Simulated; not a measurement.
## LaTmS2: equation of state with PBE

Crystal: LaTmS2.

```
Tm La S
1.0
     1.96509    1.13454    6.72936
    -1.96509    1.13454    6.72936
     0.00000   -2.26909    6.72936
Tm La S
1 1 2
Cartesian
  0.0000 0.0000 10.0940
  0.0000 0.0000 0.0000
  0.0000 0.0000 4.8516
  0.0000 0.0000 15.3364
```

The cell comes from a database or a generator and needn't be the stable form of this composition.

```yaml
Program: an electronic-structure code
Task: equation of state
Functional: PBE
Potentials_or_basis: built-in PAW
Cutoff: 420 eV
Density_cutoff: 1680 eV
k_mesh: 8 × 8 × 8
Occupations: fermi-dirac, width 0.05 eV
Spin: collinear spin, ferromagnetic start
Starting_moments: "[2.0, 0.0, 0.0, 0.0] μB"
```

```yaml
Equilibrium_volume: 23.45 Å³/atom
Bulk_modulus_at_fixed_shape_and_positions: 72 GPa
Pressure_derivative_of_the_bulk_modulus: 4.4
```

Energy against volume, from the lowest point:
```csv
volume (Å³/atom),energy (meV/atom)
21.154,60.84
21.604,37.89
22.054,20.89
22.504,9.25
22.955,2.45
23.405,0.00
23.855,1.47
```

All runs of the series together: 3.8 min on 2 threads of AMD EPYC 7B13 (Zen 3), with other jobs on the host.

Caveat: the cell was scaled at fixed shape and fractional positions, which overstates the stiffness of a crystal with free parameters, most of all of layers and chains; without U or exact exchange the f levels are misplaced, which can shift volumes. The state reached can hang on the start; a lower one may exist.
